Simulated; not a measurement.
# GaSiO (quartet): PBE, r2SCAN, PBE0, B3LYP, CAM-B3LYP, wB97M-V over vertical spin and charge gaps and displaced geometries, cc-pVDZ, part 2 of 3

Gaussian basis; cc-pVDZ, all electrons in the functionals.

**14. PBE0, charge 1, quintet**

Contents of in.yaml:

```yaml
crystal:
  periodic: [false, false, false]
  atoms:
    - {symbol: O, position_ang: [0.000000, 0.000000, -1.889360]}
    - {symbol: Ga, position_ang: [0.000000, 0.000000, -0.219260]}
    - {symbol: Si, position_ang: [0.000000, 0.000000, 2.108620]}
basis:
  gaussian: {orbitals: cc-pVDZ}
total_charge: 1
magnetization: {spin_polarized: true, initial_magnetization: 4}
hamiltonian: {xc: {name: PBE0}}
output: {forces: true, orbitals: {seedname: orbitals}}
```

Command:

```console
> dft run in.yaml --threads 1 --pin off --events-out ev --progress --plain --max-ram 2393MiB
```

What it wrote:

```text
Functional definition: PBE0
  name "PBE0"
  cite "Adamo & Barone, J. Chem. Phys. 110, 6158 (1999) doi:10.1063/1.478522"
  cite "Perdew, Burke & Ernzerhof, Phys. Rev. Lett. 77, 3865 (1996) doi:10.1103/PhysRevLett.77.3865"
  parent pbe
  parameter a = 0.25
  parameter kappa = 0.804
  parameter beta = 0.06672455060314922
  exchange = (1 - a)*pbe_x(kappa = kappa, mu = beta*pi^2/3) + a*exact_x
  correlation = pbe_c(beta = beta)
639 factors; integrals over basis functions are off by at most 7.3e-4 eV
mean field evaluation 1: about -62242.1799 eV, gradient 7.6e1 eV
mean field evaluation 2: about -61875.0784 eV, gradient 1.5e2 eV
mean field evaluation 4: about -62221.6684 eV, gradient 7.6e1 eV
mean field evaluation 8: about -62276.0355 eV, gradient 1.1e0 eV
mean field evaluation 16: about -62276.0889 eV, gradient 2.3e-3 eV
mean field evaluation 32: about -62274.2099 eV, gradient 1.2e-5 eV
mean field -62276.08887042 eV, -2288.6040537389 hartree, gradient 4.0e-5 eV, S^2 6.006897; 2 other end points of the search recorded, 0 dependent functions left out
the calculation of the forces begins
reference -62276.08889939 eV, -2288.6040548034 hartree; 28, 24 occupied and 31, 35 virtual orbitals, 639 factors
Total energy: -62276.08889939 eV, -2288.6040548034 hartree
Atom 0 at     0.000000     0.000000    -1.889360 Å, force    -0.000000    -0.000000    -4.643930 eV/Å
Atom 1 at     0.000000     0.000000    -0.219260 Å, force     0.000000     0.000000     5.289848 eV/Å
Atom 2 at     0.000000     0.000000     2.108620 Å, force    -0.000000    -0.000000    -0.645917 eV/Å
Dipole moment:     0.000000     0.000000     0.709374 e Å
```

Run time: 16 s. Hardware: 1 thread of AMD EPYC, shared host.

From the report: ⟨S²⟩ of the determinant 6.007 (pure quintet: 6.00).

From charge 0, quartet: +9.551 eV.

**15. PBE0, displaced geometry v1**

Contents of in.yaml:

```yaml
crystal:
  periodic: [false, false, false]
  atoms:
    - {symbol: O, position_ang: [-0.015433, -0.009008, -1.867720]}
    - {symbol: Ga, position_ang: [-0.016266, -0.025151, -0.208773]}
    - {symbol: Si, position_ang: [0.031698, 0.034159, 2.076493]}
basis:
  gaussian: {orbitals: cc-pVDZ}
magnetization: {spin_polarized: true, initial_magnetization: 3}
hamiltonian: {xc: {name: PBE0}}
output: {forces: true, orbitals: {seedname: orbitals}}
```

Same command.

What it wrote:

```text
Functional definition: PBE0
  name "PBE0"
  cite "Adamo & Barone, J. Chem. Phys. 110, 6158 (1999) doi:10.1063/1.478522"
  cite "Perdew, Burke & Ernzerhof, Phys. Rev. Lett. 77, 3865 (1996) doi:10.1103/PhysRevLett.77.3865"
  parent pbe
  parameter a = 0.25
  parameter kappa = 0.804
  parameter beta = 0.06672455060314922
  exchange = (1 - a)*pbe_x(kappa = kappa, mu = beta*pi^2/3) + a*exact_x
  correlation = pbe_c(beta = beta)
639 factors; integrals over basis functions are off by at most 7.7e-4 eV
mean field evaluation 1: about -62275.9016 eV, gradient 4.6e1 eV
mean field evaluation 2: about -62061.6181 eV, gradient 1.4e2 eV
mean field evaluation 4: about -62282.6926 eV, gradient 1.9e1 eV
mean field evaluation 8: about -62285.5804 eV, gradient 1.3e-1 eV
mean field evaluation 16: about -62285.6191 eV, gradient 3.9e-2 eV
mean field evaluation 32: about -62285.6192 eV, gradient 9.2e-6 eV
mean field -62285.61917477 eV, -2288.9542859637 hartree, gradient 9.2e-6 eV, S^2 3.767918; 4 other end points of the search recorded, 0 dependent functions left out
the calculation of the forces begins
reference -62285.61920009 eV, -2288.9542868942 hartree; 28, 25 occupied and 31, 34 virtual orbitals, 639 factors
Total energy: -62285.61920009 eV, -2288.9542868942 hartree
Atom 0 at    -0.015433    -0.009008    -1.867720 Å, force    -0.016230    -0.018767    -0.919655 eV/Å
Atom 1 at    -0.016266    -0.025151    -0.208773 Å, force     0.018469     0.026672     0.449009 eV/Å
Atom 2 at     0.031698     0.034159     2.076493 Å, force    -0.002239    -0.007905     0.470646 eV/Å
Dipole moment:     0.000565    -0.006422     0.827315 e Å
```

Run time: 18 s. Hardware: 1 thread of AMD EPYC, shared host.

From the report: ⟨S²⟩ of the determinant 3.768 (pure quartet: 3.75).

From charge 0, quartet: +0.020 eV.

**16. PBE0, displaced geometry v2**

Contents of in.yaml:

```yaml
crystal:
  periodic: [false, false, false]
  atoms:
    - {symbol: O, position_ang: [0.084376, 0.005225, -1.894362]}
    - {symbol: Ga, position_ang: [-0.080498, 0.013599, -0.212669]}
    - {symbol: Si, position_ang: [-0.003878, -0.018825, 2.107031]}
basis:
  gaussian: {orbitals: cc-pVDZ}
magnetization: {spin_polarized: true, initial_magnetization: 3}
hamiltonian: {xc: {name: PBE0}}
output: {forces: true, orbitals: {seedname: orbitals}}
```

Same command.

What it wrote:

```text
Functional definition: PBE0
  name "PBE0"
  cite "Adamo & Barone, J. Chem. Phys. 110, 6158 (1999) doi:10.1063/1.478522"
  cite "Perdew, Burke & Ernzerhof, Phys. Rev. Lett. 77, 3865 (1996) doi:10.1103/PhysRevLett.77.3865"
  parent pbe
  parameter a = 0.25
  parameter kappa = 0.804
  parameter beta = 0.06672455060314922
  exchange = (1 - a)*pbe_x(kappa = kappa, mu = beta*pi^2/3) + a*exact_x
  correlation = pbe_c(beta = beta)
639 factors; integrals over basis functions are off by at most 7.3e-4 eV
mean field evaluation 1: about -62275.8238 eV, gradient 4.6e1 eV
mean field evaluation 2: about -62060.0258 eV, gradient 1.3e2 eV
mean field evaluation 4: about -62277.1213 eV, gradient 3.3e1 eV
mean field evaluation 8: about -62285.5262 eV, gradient 4.4e-1 eV
mean field evaluation 16: about -62285.6243 eV, gradient 6.9e-1 eV
mean field evaluation 32: about -62285.5183 eV, gradient 8.7e-1 eV
mean field -62285.63223407 eV, -2288.9547658841 hartree, gradient 1.3e-5 eV, S^2 3.771955; 3 other end points of the search recorded, 0 dependent functions left out
the calculation of the forces begins
reference -62285.63225950 eV, -2288.9547668189 hartree; 28, 25 occupied and 31, 34 virtual orbitals, 639 factors
Total energy: -62285.63225950 eV, -2288.9547668189 hartree
Atom 0 at     0.084376     0.005225    -1.894362 Å, force    -0.102191     0.013793     0.107245 eV/Å
Atom 1 at    -0.080498     0.013599    -0.212669 Å, force     0.162888    -0.020967    -0.281750 eV/Å
Atom 2 at    -0.003878    -0.018825     2.107031 Å, force    -0.060697     0.007173     0.174504 eV/Å
Dipole moment:    -0.072938     0.003156     0.803552 e Å
```

Wall time 15 s (1 thread of AMD EPYC, shared host).

From the report: ⟨S²⟩ of the determinant 3.772 (pure quartet: 3.75).

From charge 0, quartet: +0.007 eV.

Orbitals, density, ELF and potential are computed afterwards from the orbital file.

Frontier orbitals at PBE0/cc-pVDZ (alpha spin), with the share of their density that lies nearest to each atom:

| orbital | energy (eV) | lies on |
| --- | --- | --- |
| HOMO | -6.75 | Si3 83 %; Ga2 10 %; O1 7 % |
| LUMO | -1.53 | Ga2 43 %; Si3 41 %; O1 16 % |

ELF in a plane through or near 3 of the atoms.

Ten even steps from ' ' (0.00) to '@' (0.87):
```
                                      ....              
                                  ..::::--::..          
                              ....::==++++++--..        
              ................::::==**##%%##**--..      
            ..----------::::::--==++%%@@@@@@%%==::      
          ..::==++++==----::--==++**%%@@@@@@%%++--..    
          ::==##%%##++--::::::==**##%%%%%%@@@@**==..    
          --**@@@@@@**--::::::==**%%++----**%%##++::    
        ..==##@@##%%**::--++----**##::++**::**%%++::    
        ..++%%##--++++::******::****--##%%--==%%**--    
        ..++%%%%==**++::##==##::****--%%@@::++%%**--    
        ..++%%@@@@@@++::++%%++::**##::----::##%%**--    
          ==##@@@@%%==::::--::--**%%**====##@@%%++::    
          ::==####**==--::::::==**##%%%%@@@@@@##++::    
          ..::========--::::--==++**##%%@@@@%%**--..    
            ..::----------::--====++##%%@@@@%%++--..    
                ....::::::------::--++**####**--::      
                      ..............--======--..        
                                    ..::::::..          
                                                        
```
The map spans 9.4 Å across and 5.4 Å up, centred on the molecule. Atoms in the plane (x, y in Å): O1 (-1.9, 0.0), Ga2 (-0.2, -0.1), Si3 (2.1, 0.0).

log10 of the density (e/Å³) in the same plane.

Values, 10 rows by 14 columns:
```
-4.0 -4.0 -4.0 -4.0 -3.6 -3.3 -3.1 -2.9 -2.7 -2.5 -2.5 -2.7 -3.2 -3.9
-4.0 -4.0 -4.0 -3.1 -2.6 -2.4 -2.3 -2.2 -2.0 -1.8 -1.8 -2.0 -2.5 -3.3
-4.0 -4.0 -3.0 -1.8 -1.4 -1.4 -1.4 -1.4 -1.3 -1.1 -1.0 -1.3 -2.0 -2.8
-4.0 -3.7 -2.3 -1.1 -0.6 -0.8 -0.8 -0.8 -0.9 -0.6 -0.5 -0.9 -1.7 -2.6
-4.0 -3.3 -1.8 -0.3  0.6 -0.1  0.5  0.5 -0.4  0.0  0.8 -0.5 -1.4 -2.4
-4.0 -3.2 -1.7 -0.1  1.0  0.1  1.4  1.5 -0.3  0.4  1.5 -0.5 -1.3 -2.3
-4.0 -3.5 -2.0 -0.8 -0.1 -0.4  0.0  0.1 -0.6 -0.5 -0.4 -0.7 -1.5 -2.4
-4.0 -4.0 -2.8 -1.7 -1.2 -1.1 -1.0 -1.0 -1.1 -1.0 -0.9 -1.2 -1.9 -2.7
-4.0 -4.0 -3.6 -2.6 -2.0 -1.8 -1.7 -1.6 -1.6 -1.5 -1.5 -1.7 -2.3 -3.0
-4.0 -4.0 -4.0 -3.6 -3.1 -2.7 -2.5 -2.4 -2.3 -2.2 -2.2 -2.4 -2.9 -3.6
```
The map spans 9.4 Å across and 5.4 Å up, centred on the molecule. Atoms in the plane (x, y in Å): O1 (-1.9, 0.0), Ga2 (-0.2, -0.1), Si3 (2.1, 0.0).

On the surface of density 0.002 e/bohr³ the electrostatic potential runs from -1.76 V near O1 to 1.96 V near Ga2.

The spin density lies nearest to Si3 72 %; O1 15 %; Ga2 13 %.

**17. B3LYP, charge 0, quartet**

Contents of in.yaml:

```yaml
crystal:
  periodic: [false, false, false]
  atoms:
    - {symbol: O, position_ang: [0.000000, 0.000000, -1.889360]}
    - {symbol: Ga, position_ang: [0.000000, 0.000000, -0.219260]}
    - {symbol: Si, position_ang: [0.000000, 0.000000, 2.108620]}
basis:
  gaussian: {orbitals: cc-pVDZ}
magnetization: {spin_polarized: true, initial_magnetization: 3}
hamiltonian: {xc: {name: B3LYP}}
```

Same command.

What it wrote, shortened:

```text
Functional definition: B3LYP
  name "B3LYP"
  cite "Stephens, Devlin, Chabalowski & Frisch, J. Phys. Chem. 98, 11623 (1994) doi:10.1021/j100096a001"
  cite "Becke, Phys. Rev. A 38, 3098 (1988) doi:10.1103/PhysRevA.38.3098"
  cite "Lee, Yang & Parr, Phys. Rev. B 37, 785 (1988) doi:10.1103/PhysRevB.37.785"
  cite "Vosko, Wilk & Nusair, Can. J. Phys. 58, 1200 (1980) doi:10.1139/p80-159"
[...]
639 factors; integrals over basis functions are off by at most 7.3e-4 eV
[...]
mean field -62299.71433542 eV, -2289.4722735636 hartree, gradient 5.9e-6 eV, S^2 3.767195; 1 other end points of the search recorded, 0 dependent functions left out
reference -62299.71453219 eV, -2289.4722807948 hartree; 28, 25 occupied and 31, 34 virtual orbitals, 639 factors
Total energy: -62299.71453219 eV, -2289.4722807948 hartree
```

Wall time 17 s (1 thread of AMD EPYC, shared host).

From the report: ⟨S²⟩ of the determinant 3.767 (pure quartet: 3.75).

**18. B3LYP, charge 0, sextet**

in.yaml: that of step 17 with these lines changed.

```diff
@@ -8,3 +8,3 @@
   gaussian: {orbitals: cc-pVDZ}
-magnetization: {spin_polarized: true, initial_magnetization: 3}
+magnetization: {spin_polarized: true, initial_magnetization: 5}
 hamiltonian: {xc: {name: B3LYP}}
```

Launched as before.

What it wrote, shortened:

```text
Functional definition: B3LYP
  name "B3LYP"
  cite "Stephens, Devlin, Chabalowski & Frisch, J. Phys. Chem. 98, 11623 (1994) doi:10.1021/j100096a001"
  cite "Becke, Phys. Rev. A 38, 3098 (1988) doi:10.1103/PhysRevA.38.3098"
  cite "Lee, Yang & Parr, Phys. Rev. B 37, 785 (1988) doi:10.1103/PhysRevB.37.785"
  cite "Vosko, Wilk & Nusair, Can. J. Phys. 58, 1200 (1980) doi:10.1139/p80-159"
[...]
639 factors; integrals over basis functions are off by at most 7.3e-4 eV
[...]
mean field -62295.36061995 eV, -2289.3122774710 hartree, gradient 7.1e-6 eV, S^2 8.753691; 9 other end points of the search recorded, 0 dependent functions left out
reference -62295.36080955 eV, -2289.3122844387 hartree; 29, 24 occupied and 30, 35 virtual orbitals, 639 factors
Total energy: -62295.36080955 eV, -2289.3122844387 hartree
```

It took 31 s on 1 thread of AMD EPYC, shared host.

From the report: ⟨S²⟩ of the determinant 8.754 (pure sextet: 8.75).

From charge 0, quartet: +4.354 eV.

**19. B3LYP, charge 1, quintet**

in.yaml: that of step 18 with these lines changed.

```diff
@@ -8,3 +8,4 @@
   gaussian: {orbitals: cc-pVDZ}
-magnetization: {spin_polarized: true, initial_magnetization: 5}
+total_charge: 1
+magnetization: {spin_polarized: true, initial_magnetization: 4}
 hamiltonian: {xc: {name: B3LYP}}
```

The command is unchanged.

What it wrote, shortened:

```text
Functional definition: B3LYP
  name "B3LYP"
  cite "Stephens, Devlin, Chabalowski & Frisch, J. Phys. Chem. 98, 11623 (1994) doi:10.1021/j100096a001"
  cite "Becke, Phys. Rev. A 38, 3098 (1988) doi:10.1103/PhysRevA.38.3098"
  cite "Lee, Yang & Parr, Phys. Rev. B 37, 785 (1988) doi:10.1103/PhysRevB.37.785"
  cite "Vosko, Wilk & Nusair, Can. J. Phys. 58, 1200 (1980) doi:10.1139/p80-159"
[...]
639 factors; integrals over basis functions are off by at most 7.3e-4 eV
[...]
mean field -62289.97474835 eV, -2289.1143503407 hartree, gradient 3.3e-5 eV, S^2 6.006668; 2 other end points of the search recorded, 0 dependent functions left out
reference -62289.97495737 eV, -2289.1143580219 hartree; 28, 24 occupied and 31, 35 virtual orbitals, 639 factors
Total energy: -62289.97495737 eV, -2289.1143580219 hartree
```

Wall time 12 s (1 thread of AMD EPYC, shared host).

From the report: ⟨S²⟩ of the determinant 6.007 (pure quintet: 6.00).

From charge 0, quartet: +9.740 eV.

**20. B3LYP, displaced geometry v1**

Contents of in.yaml:

```yaml
crystal:
  periodic: [false, false, false]
  atoms:
    - {symbol: O, position_ang: [-0.015433, -0.009008, -1.867720]}
    - {symbol: Ga, position_ang: [-0.016266, -0.025151, -0.208773]}
    - {symbol: Si, position_ang: [0.031698, 0.034159, 2.076493]}
basis:
  gaussian: {orbitals: cc-pVDZ}
magnetization: {spin_polarized: true, initial_magnetization: 3}
hamiltonian: {xc: {name: B3LYP}}
```

Same command.

What it wrote, shortened:

```text
Functional definition: B3LYP
  name "B3LYP"
  cite "Stephens, Devlin, Chabalowski & Frisch, J. Phys. Chem. 98, 11623 (1994) doi:10.1021/j100096a001"
  cite "Becke, Phys. Rev. A 38, 3098 (1988) doi:10.1103/PhysRevA.38.3098"
  cite "Lee, Yang & Parr, Phys. Rev. B 37, 785 (1988) doi:10.1103/PhysRevB.37.785"
  cite "Vosko, Wilk & Nusair, Can. J. Phys. 58, 1200 (1980) doi:10.1139/p80-159"
[...]
639 factors; integrals over basis functions are off by at most 7.7e-4 eV
[...]
mean field -62299.67963331 eV, -2289.4709982846 hartree, gradient 7.3e-6 eV, S^2 3.766390; 4 other end points of the search recorded, 0 dependent functions left out
reference -62299.67983034 eV, -2289.4710055253 hartree; 28, 25 occupied and 31, 34 virtual orbitals, 639 factors
Total energy: -62299.67983034 eV, -2289.4710055253 hartree
```

Run time: 18 s. Hardware: 1 thread of AMD EPYC, shared host.

From the report: ⟨S²⟩ of the determinant 3.766 (pure quartet: 3.75).

From charge 0, quartet: +0.035 eV.

**21. B3LYP, displaced geometry v2**

Contents of in.yaml:

```yaml
crystal:
  periodic: [false, false, false]
  atoms:
    - {symbol: O, position_ang: [0.084376, 0.005225, -1.894362]}
    - {symbol: Ga, position_ang: [-0.080498, 0.013599, -0.212669]}
    - {symbol: Si, position_ang: [-0.003878, -0.018825, 2.107031]}
basis:
  gaussian: {orbitals: cc-pVDZ}
magnetization: {spin_polarized: true, initial_magnetization: 3}
hamiltonian: {xc: {name: B3LYP}}
```

Same command.

What it wrote, shortened:

```text
Functional definition: B3LYP
  name "B3LYP"
  cite "Stephens, Devlin, Chabalowski & Frisch, J. Phys. Chem. 98, 11623 (1994) doi:10.1021/j100096a001"
  cite "Becke, Phys. Rev. A 38, 3098 (1988) doi:10.1103/PhysRevA.38.3098"
  cite "Lee, Yang & Parr, Phys. Rev. B 37, 785 (1988) doi:10.1103/PhysRevB.37.785"
  cite "Vosko, Wilk & Nusair, Can. J. Phys. 58, 1200 (1980) doi:10.1139/p80-159"
[...]
639 factors; integrals over basis functions are off by at most 7.3e-4 eV
[...]
mean field -62299.71637689 eV, -2289.4723485863 hartree, gradient 2.9e-6 eV, S^2 3.769085; 3 other end points of the search recorded, 0 dependent functions left out
reference -62299.71657423 eV, -2289.4723558382 hartree; 28, 25 occupied and 31, 34 virtual orbitals, 639 factors
Total energy: -62299.71657423 eV, -2289.4723558382 hartree
```

Run time: 16 s. Hardware: 1 thread of AMD EPYC, shared host.

From the report: ⟨S²⟩ of the determinant 3.769 (pure quartet: 3.75).

From charge 0, quartet: -0.002 eV.

**22. CAM-B3LYP, charge 0, quartet**

Contents of in.yaml:

```yaml
crystal:
  periodic: [false, false, false]
  atoms:
    - {symbol: O, position_ang: [0.000000, 0.000000, -1.889360]}
    - {symbol: Ga, position_ang: [0.000000, 0.000000, -0.219260]}
    - {symbol: Si, position_ang: [0.000000, 0.000000, 2.108620]}
basis:
  gaussian: {orbitals: cc-pVDZ}
magnetization: {spin_polarized: true, initial_magnetization: 3}
hamiltonian: {xc: {name: CAM-B3LYP}}
```

The command is unchanged.

What it wrote, shortened:

```text
Functional definition: CAM-B3LYP
  name "CAM-B3LYP"
  cite "Yanai, Tew & Handy, Chem. Phys. Lett. 393, 51 (2004) doi:10.1016/j.cplett.2004.06.011"
  cite "Iikura, Tsuneda, Yanai & Hirao, J. Chem. Phys. 115, 3540 (2001) doi:10.1063/1.1383587"
  cite "Becke, Phys. Rev. A 38, 3098 (1988) doi:10.1103/PhysRevA.38.3098"
  cite "Lee, Yang & Parr, Phys. Rev. B 37, 785 (1988) doi:10.1103/PhysRevB.37.785"
[...]
639 factors; integrals over basis functions are off by at most 7.3e-4 eV
178 factors; integrals over basis functions are off by at most 1.7e-5 eV
[...]
mean field -62300.30192037 eV, -2289.4938669124 hartree, gradient 1.2e-5 eV, S^2 3.777746; 1 other end points of the search recorded, 0 dependent functions left out
reference -62300.30201600 eV, -2289.4938704264 hartree; 28, 25 occupied and 31, 34 virtual orbitals, 639 factors
Total energy: -62300.30201600 eV, -2289.4938704264 hartree
```

Wall time 14 s (1 thread of AMD EPYC, shared host).

From the report: ⟨S²⟩ of the determinant 3.778 (pure quartet: 3.75).

**23. CAM-B3LYP, displaced geometry v1**

Contents of in.yaml:

```yaml
crystal:
  periodic: [false, false, false]
  atoms:
    - {symbol: O, position_ang: [-0.015433, -0.009008, -1.867720]}
    - {symbol: Ga, position_ang: [-0.016266, -0.025151, -0.208773]}
    - {symbol: Si, position_ang: [0.031698, 0.034159, 2.076493]}
basis:
  gaussian: {orbitals: cc-pVDZ}
magnetization: {spin_polarized: true, initial_magnetization: 3}
hamiltonian: {xc: {name: CAM-B3LYP}}
```

The command is unchanged.

What it wrote, shortened:

```text
Functional definition: CAM-B3LYP
  name "CAM-B3LYP"
  cite "Yanai, Tew & Handy, Chem. Phys. Lett. 393, 51 (2004) doi:10.1016/j.cplett.2004.06.011"
  cite "Iikura, Tsuneda, Yanai & Hirao, J. Chem. Phys. 115, 3540 (2001) doi:10.1063/1.1383587"
  cite "Becke, Phys. Rev. A 38, 3098 (1988) doi:10.1103/PhysRevA.38.3098"
  cite "Lee, Yang & Parr, Phys. Rev. B 37, 785 (1988) doi:10.1103/PhysRevB.37.785"
[...]
639 factors; integrals over basis functions are off by at most 7.7e-4 eV
177 factors; integrals over basis functions are off by at most 1.6e-5 eV
[...]
mean field -62300.27906205 eV, -2289.4930268843 hartree, gradient 2.4e-5 eV, S^2 3.775590; 4 other end points of the search recorded, 0 dependent functions left out
reference -62300.27915783 eV, -2289.4930304043 hartree; 28, 25 occupied and 31, 34 virtual orbitals, 639 factors
Total energy: -62300.27915783 eV, -2289.4930304043 hartree
```

It took 15 s on 1 thread of AMD EPYC, shared host.

From the report: ⟨S²⟩ of the determinant 3.776 (pure quartet: 3.75).

From charge 0, quartet: +0.023 eV.

**24. wB97M-V, charge 0, quartet**

Contents of in.yaml:

```yaml
crystal:
  periodic: [false, false, false]
  atoms:
    - {symbol: O, position_ang: [0.000000, 0.000000, -1.889360]}
    - {symbol: Ga, position_ang: [0.000000, 0.000000, -0.219260]}
    - {symbol: Si, position_ang: [0.000000, 0.000000, 2.108620]}
basis:
  gaussian: {orbitals: cc-pVDZ}
magnetization: {spin_polarized: true, initial_magnetization: 3}
hamiltonian: {xc: {name: wB97M-V}}
output: {orbitals: {seedname: orbitals}}
```

Same command.

What it wrote, shortened:

```text
Functional definition: wB97M-V
  name "wB97M-V"
  cite "Mardirossian & Head-Gordon, J. Chem. Phys. 144, 214110 (2016) doi:10.1063/1.4952647"
  cite "Becke, J. Chem. Phys. 107, 8554 (1997) doi:10.1063/1.475007"
  cite "Vydrov & Van Voorhis, J. Chem. Phys. 133, 244103 (2010) doi:10.1063/1.3521275"
  # Of w^i u^j: cxij and so on, Table III.
[...]
  gx(w, u) = 1 - cx + cx01*u + cx10*w
[...]
639 factors; integrals over basis functions are off by at most 7.3e-4 eV
168 factors; integrals over basis functions are off by at most 1.3e-5 eV
[...]
mean field -62293.91116888 eV, -2289.2590111267 hartree, gradient 2.9e-5 eV, S^2 3.778870; 3 other end points of the search recorded, 0 dependent functions left out
reference -62293.91120630 eV, -2289.2590125018 hartree; 28, 25 occupied and 31, 34 virtual orbitals, 639 factors
Total energy: -62293.91120630 eV, -2289.2590125018 hartree
```

It took 35 s on 1 thread of AMD EPYC, shared host.

From the report: ⟨S²⟩ of the determinant 3.779 (pure quartet: 3.75).

**25. wB97M-V, charge 0, sextet**

in.yaml: that of step 24 with these lines changed.

```diff
@@ -8,3 +8,3 @@
   gaussian: {orbitals: cc-pVDZ}
-magnetization: {spin_polarized: true, initial_magnetization: 3}
+magnetization: {spin_polarized: true, initial_magnetization: 5}
 hamiltonian: {xc: {name: wB97M-V}}
```

Launched as before.

What it wrote, shortened:

```text
Functional definition: wB97M-V
  name "wB97M-V"
  cite "Mardirossian & Head-Gordon, J. Chem. Phys. 144, 214110 (2016) doi:10.1063/1.4952647"
  cite "Becke, J. Chem. Phys. 107, 8554 (1997) doi:10.1063/1.475007"
  cite "Vydrov & Van Voorhis, J. Chem. Phys. 133, 244103 (2010) doi:10.1063/1.3521275"
  # Of w^i u^j: cxij and so on, Table III.
[...]
  gx(w, u) = 1 - cx + cx01*u + cx10*w
[...]
639 factors; integrals over basis functions are off by at most 7.3e-4 eV
168 factors; integrals over basis functions are off by at most 1.3e-5 eV
[...]
mean field -62289.61212935 eV, -2289.1010243382 hartree, gradient 3.5e-6 eV, S^2 8.754851; 2 other end points of the search recorded, 0 dependent functions left out
reference -62289.61216440 eV, -2289.1010256262 hartree; 29, 24 occupied and 30, 35 virtual orbitals, 639 factors
Total energy: -62289.61216440 eV, -2289.1010256262 hartree
```

Run time: 47 s. Hardware: 1 thread of AMD EPYC, shared host.

From the report: ⟨S²⟩ of the determinant 8.755 (pure sextet: 8.75).

From charge 0, quartet: +4.299 eV.

[end of part 2 of 3]
